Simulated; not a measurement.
# BP: how the settings move a relaxation

How sensitive is a relaxation of BP to its settings? A reference run comes first, then one run with altered input.

Computed with an electronic-structure code (reference: DFT, PBEsol, PAW with the program's default frozen-core files, scalar-relativistic; relaxation of cell and atoms, unless a step's input says otherwise).

1 further run of the same task is left out (it didn't finish).

## (1) The system as given

Symmetry: F-43m, No. 216, cubic system. Conventional cell: a = 4.520 Å, b = 4.520 Å, c = 4.520 Å, α = 90.00°, β = 90.00°, γ = 90.00°. B (site symmetry -43m) is surrounded by 4 P at 1.96 Å. P (site symmetry -43m) is surrounded by 4 B at 1.96 Å.

As a file:

```cif
data_structure
_symmetry_space_group_name_H-M 'F-43m'
_symmetry_Int_Tables_number 216
_cell_length_a 4.5201
_cell_length_b 4.5201
_cell_length_c 4.5201
_cell_angle_alpha 90.000
_cell_angle_beta 90.000
_cell_angle_gamma 90.000
_cell_volume 92.35
loop_
_atom_site_label
_atom_site_type_symbol
_atom_site_symmetry_multiplicity
_atom_site_Wyckoff_symbol
_atom_site_fract_x
_atom_site_fract_y
_atom_site_fract_z
_atom_site_occupancy
B1 B 4 a 0.00000 0.00000 0.00000 1
P1 P 4 c 0.25000 0.25000 0.25000 1
```

## (2) Baseline

Contents of input.yaml:

```yaml
crystal:
  lattice:
    - [0.0, 2.26007006142, 2.26007006142]
    - [2.26007006142, 0.0, 2.26007006142]
    - [2.26007006142, 2.26007006142, 0.0]
  atoms:
    - { symbol: B, position: [0.0, 0.0, 0.0] }
    - { symbol: P, position: [0.75, 0.75, 0.75] }
kpoints:
  mp_grid: { grid: [10, 10, 10] }
scf:
  occupations: { method: fixed }
hamiltonian:
  xc: pbesol
  pseudopotentials: { kind: paw }
relax:
  f_tol: 0.002
  max_steps: 80
  cell: { p_target: 30 }
output:
  forces: true
  stress: true
```

Command:

```console
$ dft run input.yaml --threads 1 --pin off --max-ram 1228MiB --backend cpu --events-out ev --progress --plain --runs-dir out
```

Excerpt of the output:

```text
[...]
Basis set: ecut = 420 eV, 459 PW (Γ), exchange–correlation on 48×48×48 points (8 copies of the dense FFT grid, shifted against one another)
[...]
k-points: 47 of 1000 (time reversal used)
[...]
SCF iter   1: F=—  HF=-893.590663 eV  |F-HF|=—  |Δ(HF+E_count)|=         —  Δρ=4.60e-3  dr2=5.97e-3  ethr=1.77e-3  ⟨swp⟩=5.1  Hψ=2746  notcnv=0  defer=85
preconditioner: auto → none  [insulator: Δε(μ)=1.085 eV  Ē_g=12.831 eV  n_scr=0 (ndim 8)  ℏωp=21.9 eV  f_vac=0.000  ε∞_Penn≈3.9]
SCF iter   2: F=—  HF=-893.589263 eV  |F-HF|=—  |Δ(HF+E_count)|=   1.40e-3  Δρ=1.65e-3  dr2=6.78e-4  ethr=7.46e-5  ⟨swp⟩=2.5  Hψ=935  notcnv=0  defer=88
[...]
relax step   1: F+E_penalty+E_count = -893.58910307 eV  Δ(F+E_penalty+E_count) = +0.000e0 eV  max|allowed force component| = 3.238e-16 eV/Å  Δτ_max = 0.0000 Å  P = +0.002 GPa  Ω = 23.088 Å³  (6 SCF iters, dr2 threshold 1.00e-7 eV, accepted)
[...]
Basis set: ecut = 420 eV, 411 PW (Γ), exchange–correlation on 48×48×48 points (8 copies of the dense FFT grid, shifted against one another)
[...]
relax step   2: F+E_penalty+E_count = -893.46418366 eV  Δ(F+E_penalty+E_count) = +1.249e-1 eV  max|allowed force component| = 1.665e-16 eV/Å  Δτ_max = 0.0000 Å  P = +20.226 GPa  Ω = 20.918 Å³  energy of the carried Pulay correction = +1.926e-3 eV  (6 SCF iters
[...]
Basis set: ecut = 420 eV, 387 PW (Γ), exchange–correlation on 48×48×48 points (8 copies of the dense FFT grid, shifted against one another)
[...]
relax step   3: F+E_penalty+E_count = -893.31863755 eV  Δ(F+E_penalty+E_count) = +1.455e-1 eV  max|allowed force component| = 1.758e-16 eV/Å  Δτ_max = 0.0000 Å  P = +31.799 GPa  Ω = 20.010 Å³  energy of the carried Pulay correction = +2.789e-3 eV  (5 SCF iters
[...]
relax step   4: F+E_penalty+E_count = -893.34468822 eV  Δ(F+E_penalty+E_count) = -2.605e-2 eV  max|allowed force component| = 1.712e-16 eV/Å  Δτ_max = 0.0000 Å  P = +29.922 GPa  Ω = 20.146 Å³  energy of the carried Pulay correction = +2.658e-3 eV  (4 SCF iters
[...]
relax step   5: F+E_penalty+E_count = -893.34362492 eV  Δ(F+E_penalty+E_count) = +1.063e-3 eV  max|allowed force component| = 1.434e-16 eV/Å  Δτ_max = 0.0000 Å  P = +30.000 GPa  Ω = 20.140 Å³  energy of the carried Pulay correction = +2.663e-3 eV  (3 SCF iters
[...]
relax step   6: F+E_penalty+E_count = -893.34208594 eV  Δ(F+E_penalty+E_count) = +1.539e-3 eV  max|allowed force component| = 1.943e-16 eV/Å  Δτ_max = 0.0000 Å  P = +29.884 GPa  Ω = 20.140 Å³  stress off target by 1.16e-1 GPa  SCF on the basis re-selected at t
[...]
relax step   7: F+E_penalty+E_count = -893.34050551 eV  Δ(F+E_penalty+E_count) = +1.580e-3 eV  max|allowed force component| = 1.434e-16 eV/Å  Δτ_max = 0.0000 Å  P = +30.000 GPa  Ω = 20.131 Å³  energy of the carried Pulay correction = +8.735e-6 eV  (3 SCF iters
[...]
SCF iter   4: F=-893.340497 eV  HF=-893.340497 eV  |F-HF|=1.82e-12  |Δ(HF+E_count)|=  1.14e-11  Δρ=2.08e-7  dr2=5.33e-12  ethr=1.00e-12  ⟨swp⟩=5.5  Hψ=1340  notcnv=0
[...]
relax step   8: F+E_penalty+E_count = -893.34049654 eV  Δ(F+E_penalty+E_count) = +8.966e-6 eV  max|allowed force component| = 1.897e-16 eV/Å  Δτ_max = 0.0000 Å  P = +30.000 GPa  Ω = 20.131 Å³  stress off target by 3.21e-4 GPa  SCF on the basis re-selected at t
[...]
SCF converged after 4 iterations
Free energy (F): -893.340497 eV
[...]
E sigma→0 (E₀):  -893.340497 eV
Fermi energy:    11.361351 eV
[...]
  P = ⅓ Tr σ = 29.9997 GPa (299.997 kbar)
--- Relaxed structure (6 steps of the walk, 6 accepted, 2 SCFs on fresh bases) ---
[...]
```

Wall time 8.5 s (1 thread of Intel Xeon Platinum 8259CL at 2.50GHz (Skylake/Cascade Lake), shared host); peak memory 0.34 GiB.

## (3) Changing settings: symmetry.detect false, preconditioner kerker, dispersion d3bjatm

Changes to input.yaml since step 2:

```diff
@@ -8,2 +8,3 @@
     - { symbol: P, position: [0.75, 0.75, 0.75] }
+  symmetry: { detect: false }
 kpoints:
@@ -12,2 +13,3 @@
   occupations: { method: fixed }
+  mixing: { preconditioner: kerker }
 hamiltonian:
@@ -15,2 +17,3 @@
   pseudopotentials: { kind: paw }
+  dispersion: d3bjatm
 relax:
```

Command:

```console
$ dft run input.yaml --threads 1 --pin off --max-ram 1228MiB --backend cpu --events-out ev --progress --plain --runs-dir out
```

Log:

```text
the start keeps a symmetry that the run doesn't impose, so 2 atoms are moved at random by 1.00e-2 Å, to let the relaxation leave a saddle point. relax.escape_saddle: false keeps them in place
Engine: dft
Pseudopotentials: kind: paw
Pseudopotential: B, paw, valence charge 3, recommended cutoff 420 eV (normal), B.paw
Pseudopotential: P, paw, valence charge 5, recommended cutoff 420 eV (normal), P.paw
Functional definition: PBEsol
  exchange = pbesol_x
  correlation = pbesol_c
Crystal: 2 atoms, lattice volume = 23.088 Å³
Basis set: ecut = 420 eV, 459 PW (Γ), exchange–correlation on 48×48×48 points (8 copies of the dense FFT grid, shifted against one another)
Bands: 8, of which v1, the nominal top of the filled ones, is band 4 counted from 1 (3 counted from 0)
Symmetry: 1 space group operations
k-points: 504 of 1000 (time reversal used)
Non-local potential: B, projectors of the file, l = 0: 2, l = 1: 2, l = 2: 1
Non-local potential: P, projectors of the file, l = 0: 2, l = 1: 2, l = 2: 2
PAW form: soft (Blöchl's): semilocal exchange-correlation on the pseudo side does not see the compensation charge
PAW frozen core: B, regenerated for the run's functional, and the local potential with it (the file was generated under x = pbe(κ = 0.804, μ = 0.2195149727645171), c = pbe(β = 0.06672455060314922))
PAW frozen core: P, regenerated for the run's functional, and the local potential with it (the file was generated under x = pbe(κ = 0.804, μ = 0.2195149727645171), c = pbe(β = 0.06672455060314922))
PAW one-centre angular grid: B, 110 points (default); XC on 64 Gauss nodes
PAW one-centre angular grid: P, 110 points (default); XC on 64 Gauss nodes
Initial density: superposition of atomic densities (neutral atoms: chi_scale 0, normalization atom), corrected by the library's trained network
Initial wavefunctions: pseudopotential atomic-orbital guess
Functional: x = pbesol(κ = 0.804, μ = 0.12345679012345678), c = pbesol(β = 0.046)
SCF iter   1: F=—  HF=-894.052272 eV  |F-HF|=—  |Δ(HF+E_count)|=         —  Δρ=4.58e-3  dr2=5.90e-3  ethr=1.77e-3  ⟨swp⟩=5.1  Hψ=29537  notcnv=0  defer=953
SCF iter   2: F=—  HF=-894.051078 eV  |F-HF|=—  |Δ(HF+E_count)|=   1.19e-3  Δρ=2.24e-3  dr2=1.44e-3  ethr=7.38e-5  ⟨swp⟩=1.5  Hψ=8413  notcnv=0  defer=995
SCF iter   3: F=—  HF=-894.050730 eV  |F-HF|=—  |Δ(HF+E_count)|=   3.47e-4  Δρ=7.41e-4  dr2=1.83e-4  ethr=1.80e-5  ⟨swp⟩=3.0  Hψ=6992  notcnv=0  defer=1004
SCF iter   4: F=—  HF=-894.050707 eV  |F-HF|=—  |Δ(HF+E_count)|=   2.31e-5  Δρ=1.64e-4  dr2=4.30e-6  ethr=2.28e-6  ⟨swp⟩=2.0  Hψ=6048  notcnv=0  defer=982
SCF iter   5: F=—  HF=-894.050711 eV  |F-HF|=—  |Δ(HF+E_count)|=   4.31e-6  Δρ=2.33e-5  dr2=8.88e-8  ethr=5.37e-8  ⟨swp⟩=2.6  Hψ=6326  notcnv=0  defer=921
SCF iter   6: F=-894.050711 eV  HF=-894.050711 eV  |F-HF|=2.01e-10  |Δ(HF+E_count)|=   4.89e-8  Δρ=2.20e-6  dr2=1.21e-9  ethr=1.11e-9  ⟨swp⟩=2.4  Hψ=14476  notcnv=0
SCF 1 converged in 6 iterations: F = -894.050711 eV  dr2 = 1.21e-9
relax step   1: F+E_penalty+E_count = -894.05071140 eV  Δ(F+E_penalty+E_count) = +0.000e0 eV  max|allowed force component| = 3.605e-1 eV/Å  Δτ_max = 0.0000 Å  P = -2.940 GPa  Ω = 23.088 Å³  (6 SCF iters, dr2 threshold 1.00e-7 eV, accepted)
Crystal: 2 atoms, lattice volume = 20.708 Å³
Basis set: ecut = 420 eV, 411 PW (Γ), exchange–correlation on 48×48×48 points (8 copies of the dense FFT grid, shifted against one another)
Initial density: handed on by an earlier stage of this run
Initial wavefunctions: those handed on with the density
iter 1 solved again at ethr=1.38e-3 eV; its pass at ethr=3.10e-3 eV (dr2=1.10e-1 eV) is discarded
SCF iter   1: F=—  HF=-893.990318 eV  |F-HF|=—  |Δ(HF+E_count)|=         —  Δρ=2.08e-2  dr2=1.10e-1  ethr=1.38e-3  ⟨swp⟩=1.0  Hψ=31614  notcnv=0  defer=236
automatic band count: iteration 1 solves 7 bands in place of 8: the levels show a gap, and the empty bands left out lie too high to hold charge; the band table lists the bands solved (type scf.n_extra_bands for more)
SCF iter   2: F=—  HF=-893.959425 eV  |F-HF|=—  |Δ(HF+E_count)|=   3.09e-2  Δρ=9.88e-3  dr2=2.60e-2  ethr=1.38e-3  ⟨swp⟩=2.1  Hψ=4388  notcnv=0  defer=434
SCF iter   3: F=—  HF=-893.950225 eV  |F-HF|=—  |Δ(HF+E_count)|=   9.20e-3  Δρ=2.01e-3  dr2=1.09e-3  ethr=3.25e-4  ⟨swp⟩=2.9  Hψ=6507  notcnv=0  defer=502
SCF iter   4: F=—  HF=-893.950138 eV  |F-HF|=—  |Δ(HF+E_count)|=   8.64e-5  Δρ=4.00e-4  dr2=2.68e-5  ethr=1.36e-5  ⟨swp⟩=3.0  Hψ=6552  notcnv=0  defer=504
SCF iter   5: F=—  HF=-893.950149 eV  |F-HF|=—  |Δ(HF+E_count)|=   1.07e-5  Δρ=4.22e-5  dr2=2.24e-7  ethr=3.35e-7  ⟨swp⟩=2.7  Hψ=5719  notcnv=0  defer=402
SCF iter   6: F=-893.950149 eV  HF=-893.950149 eV  |F-HF|=3.79e-9  |Δ(HF+E_count)|=   1.82e-7  Δρ=5.05e-6  dr2=4.27e-9  ethr=2.50e-9  ⟨swp⟩=4.0  Hψ=11101  notcnv=0
SCF 2 converged in 6 iterations: F = -893.950149 eV  dr2 = 4.27e-9
relax step   2: F+E_penalty+E_count = -893.95014934 eV  Δ(F+E_penalty+E_count) = +1.006e-1 eV  max|allowed force component| = 1.427e-1 eV/Å  Δτ_max = 0.0074 Å  P = +19.056 GPa  Ω = 20.708 Å³  energy of the carried Pulay correction = +2.120e-3 eV  (6 SCF iters, dr2 threshold 2.00e-7 eV, accepted)
Crystal: 2 atoms, lattice volume = 19.694 Å³
Basis set: ecut = 420 eV, 387 PW (Γ), exchange–correlation on 48×48×48 points (8 copies of the dense FFT grid, shifted against one another)
iter 1 solved again at ethr=3.34e-4 eV; its pass at ethr=3.10e-3 eV (dr2=2.67e-2 eV) is discarded
SCF iter   1: F=—  HF=-893.800270 eV  |F-HF|=—  |Δ(HF+E_count)|=         —  Δρ=1.07e-2  dr2=2.68e-2  ethr=3.34e-4  ⟨swp⟩=1.0  Hψ=30445  notcnv=0  defer=318
automatic band count: iteration 1 solves 7 bands in place of 8: the levels show a gap, and the empty bands left out lie too high to hold charge; the band table lists the bands solved (type scf.n_extra_bands for more)
SCF iter   2: F=—  HF=-893.792716 eV  |F-HF|=—  |Δ(HF+E_count)|=   7.55e-3  Δρ=5.14e-3  dr2=6.47e-3  ethr=3.34e-4  ⟨swp⟩=2.1  Hψ=4433  notcnv=0  defer=439
SCF iter   3: F=—  HF=-893.790436 eV  |F-HF|=—  |Δ(HF+E_count)|=   2.28e-3  Δρ=9.86e-4  dr2=2.34e-4  ethr=8.09e-5  ⟨swp⟩=3.0  Hψ=6533  notcnv=0  defer=501
SCF iter   4: F=—  HF=-893.790424 eV  |F-HF|=—  |Δ(HF+E_count)|=   1.22e-5  Δρ=1.87e-4  dr2=5.40e-6  ethr=2.93e-6  ⟨swp⟩=2.2  Hψ=5624  notcnv=0  defer=501
SCF iter   5: F=—  HF=-893.790426 eV  |F-HF|=—  |Δ(HF+E_count)|=   2.55e-6  Δρ=1.96e-5  dr2=4.44e-8  ethr=2.50e-9  ⟨swp⟩=3.0  Hψ=14740  notcnv=0
SCF iter   6: F=-893.790426 eV  HF=-893.790426 eV  |F-HF|=6.88e-10  |Δ(HF+E_count)|=   2.99e-8  Δρ=2.27e-6  dr2=8.40e-10  ethr=5.55e-10  ⟨swp⟩=2.2  Hψ=12543  notcnv=0
SCF 3 converged in 6 iterations: F = -893.790426 eV  dr2 = 8.40e-10
relax step   3: F+E_penalty+E_count = -893.79042623 eV  Δ(F+E_penalty+E_count) = +1.597e-1 eV  max|allowed force component| = 1.874e-2 eV/Å  Δτ_max = 0.0020 Å  P = +32.358 GPa  Ω = 19.694 Å³  energy of the carried Pulay correction = +3.096e-3 eV  (6 SCF iters, dr2 threshold 2.00e-7 eV, accepted)
[... 9 lines left out ...]
relax step   4: F+E_penalty+E_count = -893.82301584 eV  Δ(F+E_penalty+E_count) = -3.259e-2 eV  max|allowed force component| = 1.837e-3 eV/Å  Δτ_max = 0.0006 Å  P = +29.949 GPa  Ω = 19.862 Å³  energy of the carried Pulay correction = +2.931e-3 eV  (5 SCF iters, dr2 threshold 2.00e-7 eV, accepted)
[... 7 lines left out ...]
relax step   5: F+E_penalty+E_count = -893.82233169 eV  Δ(F+E_penalty+E_count) = +6.842e-4 eV  max|allowed force component| = 1.005e-4 eV/Å  Δτ_max = 0.0001 Å  P = +30.000 GPa  Ω = 19.858 Å³  energy of the carried Pulay correction = +2.935e-3 eV  (3 SCF iters, dr2 threshold 7.11e-8 eV, accepted)
[... 8 lines left out ...]
relax step   6: F+E_penalty+E_count = -893.82073672 eV  Δ(F+E_penalty+E_count) = +1.595e-3 eV  max|allowed force component| = 6.309e-5 eV/Å  Δτ_max = 0.0000 Å  P = +29.877 GPa  Ω = 19.858 Å³  stress off target by 1.25e-1 GPa  SCF on the basis re-selected at this cell (its energy is not comparable with the rows above)  (5 SCF iters)
[... 8 lines left out ...]
relax step   7: F+E_penalty+E_count = -893.81913069 eV  Δ(F+E_penalty+E_count) = +1.606e-3 eV  max|allowed force component| = 7.351e-5 eV/Å  Δτ_max = 0.0000 Å  P = +29.999 GPa  Ω = 19.850 Å³  energy of the carried Pulay correction = +8.991e-6 eV  (3 SCF iters, dr2 threshold 3.94e-8 eV, accepted)
iter 1 solved again at ethr=1.01e-6 eV; its pass at ethr=3.10e-3 eV (dr2=8.09e-5 eV) is discarded
SCF iter   1: F=—  HF=-893.819131 eV  |F-HF|=—  |Δ(HF+E_count)|=         —  Δρ=9.14e-6  dr2=2.06e-8  ethr=1.01e-6  ⟨swp⟩=2.1  Hψ=39477  notcnv=0  defer=977
eigensolver tolerance schedule: the retry pair's looser diagonalisation over-reported the residual by 3923.81 of it (diagonalisation noise at an unbounded share of the residual, at the tolerance the schedule requests for it); recorded, not acted on — ethr = c·dr2/N_el stays at c = 1.0e-1
SCF iter   2: F=—  HF=-893.819131 eV  |F-HF|=—  |Δ(HF+E_count)|=   9.05e-8  Δρ=5.90e-6  dr2=8.21e-9  ethr=2.58e-10  ⟨swp⟩=2.2  Hψ=6283  notcnv=0  defer=947
SCF iter   3: F=—  HF=-893.819131 eV  |F-HF|=—  |Δ(HF+E_count)|=  5.15e-10  Δρ=1.28e-6  dr2=3.71e-10  ethr=1.03e-10  ⟨swp⟩=2.0  Hψ=6048  notcnv=0  defer=947
SCF iter   4: F=—  HF=-893.819131 eV  |F-HF|=—  |Δ(HF+E_count)|=  4.00e-11  Δρ=4.37e-7  dr2=3.74e-11  ethr=4.63e-12  ⟨swp⟩=2.0  Hψ=6048  notcnv=0  defer=947
SCF iter   5: F=-893.819131 eV  HF=-893.819131 eV  |F-HF|=6.82e-13  |Δ(HF+E_count)|=  7.28e-12  Δρ=5.15e-8  dr2=4.23e-13  ethr=1.00e-12  ⟨swp⟩=5.0  Hψ=14112  notcnv=0
SCF 8 converged in 5 iterations: F = -893.819131 eV  dr2 = 4.23e-13
relax step   8: F+E_penalty+E_count = -893.81913070 eV  Δ(F+E_penalty+E_count) = -2.070e-9 eV  max|allowed force component| = 7.460e-5 eV/Å  Δτ_max = 0.0000 Å  P = +29.999 GPa  Ω = 19.850 Å³  stress off target by 1.16e-3 GPa  SCF on the basis re-selected at this cell (its energy is not comparable with the rows above)  (5 SCF iters)
basis re-selected at this cell: Δ(F+E_penalty+E_count) = -2.070e-9 eV, ΔP = +0.000 GPa vs the last step (what re-selecting the basis moved, of the pressure what is left beyond the Pulay correction that the steps carried, after the strain that the cell walked since its last selection, with what the two solves' SCF thresholds leave and, on support functions, any second-order correction that the steps lacked; it is no measure of the basis error at this ecutwfc). This SCF's stress stands 1.16e-3 GPa from its target on what of the cell is left free (relax.cell.stress_tol is 5.00e-2 GPa) and its largest allowed force component is 7.46e-5 eV/Å (relax.f_tol is 2.00e-3 eV/Å): within both
WARN: the relaxation ended near the 24 symmetry operations of its rattled start. A stable structure does so, and so can a saddle point along a move or strain that wasn't checked. `relax.random_displacement` or `relax.escape_saddle: true` tries the moves, and a distorted `crystal.lattice` a strain
SCF converged after 5 iterations
Free energy (F): -893.819131 eV
Harris-Foulkes:  -893.819131 eV  (|F-HF|=6.82e-13)
Internal energy: -893.819131 eV  (E = F + TS)
E sigma→0 (E₀):  -893.819131 eV
Fermi energy:    11.574861 eV
--- Per-component energies (eV) ---
  E_band       = 35.297500
  E_kinetic    = 130.230475
  E_local      = -56.339307  (includes V_loc(G=0)·N_el)
  E_nonlocal   = 46.572709
  E_hartree    = 14.863488
  E_xc         = -97.118988
  E_vxc        = -104.100306  (∫ρ·V_xc dr)
  E_paw        = -630.123460  (= ΣΔE_a)
  E_vpaw       = -10.793047  (= ΣTr[D̂ρ^β])
  E_aug_tail   = -0.000000  (compensation charges beyond the density's cutoff)
  E_ewald      = -301.430062
  E_disp       = -0.534793  (pairwise vdW)
  E_core_change = 0.060807  (= ΣΔE_core)
  E_smearing   = -0.000000  (= −TS)
  E_closure    = 0.000000  (closes the sum)
  Σ components = -893.819131   (vs F -893.819131, Δ=0.00e0)
--- Forces (eV/Å), atoms counted from 1 ---
  atom   1  B      0.00000701    -0.00007460    -0.00002447
  atom   2  P     -0.00000701     0.00007460     0.00002448
  max |Σ_I F_I| component: 8.41e-9 eV/Å
--- Stress (GPa, compression-positive) ---
       29.999180      -0.000111      -0.000336
       -0.000111      29.999195       0.000033
       -0.000336       0.000033      29.999182
  P = ⅓ Tr σ = 29.9992 GPa (299.992 kbar)
--- Relaxed structure (6 steps of the walk, 6 accepted, 2 SCFs on fresh bases) ---
  F+E_penalty+E_count = -893.81913070 eV   max|allowed force component| = 7.460e-5 eV/Å   (the final SCF, on the basis selected at the relaxed cell)
  cell:  # Å, volume = 19.8497 Å³
    - [-1.6497899549651255e-7, 2.149023329764021, 2.149023426608691]
    - [2.1490233095214095, -3.534702855014425e-8, 2.1490232969767242]
    - [2.149023396056147, 2.1490232866667918, -1.218817660227366e-7]
  atoms:
    - { symbol: B, position: [-0.00015949356289698561, 0.0006513830586727713, -3.895081000331079e-5] }
    - { symbol: P, position: [0.749839539853432, 0.750651903509315, 0.7499606546322313] }
```

Run time: 65 s. Hardware: 1 thread of Intel Xeon Platinum 8259CL at 2.50GHz (Skylake/Cascade Lake), shared host; peak memory 0.51 GiB.

Changing the use of symmetry, mixing and dispersion term moves the energy by -239.3 meV/atom, and the gap on the mesh goes from 0.92 to 0.89 eV and the final volume goes from 20.13 to 19.85 Å³. The dispersion term adds attraction between atoms. Cost: 39 SCF cycles against 36, 65 s against 8.5 s.

## (4) Comparison

```
                                                                run     ending                                     energy change  pressure (GPa)  gap (eV)  force (eV/Å)  cycles   time
                                                          reference  converged                                                 0            30.0      0.92          0.00      36  8.5 s
1: symmetry.detect false, preconditioner kerker, dispersion d3bjatm  converged  -239.3 meV/atom (offset of the dispersion model)            30.0      0.89          0.00      39   65 s
```

What this shows: Changing the use of symmetry, mixing and dispersion term moves the energy by -239.3 meV/atom, and the gap on the mesh goes from 0.92 to 0.89 eV and the final volume goes from 20.13 to 19.85 Å³. The dispersion term adds attraction between atoms. Cost: 39 SCF cycles against 36, 65 s against 8.5 s.
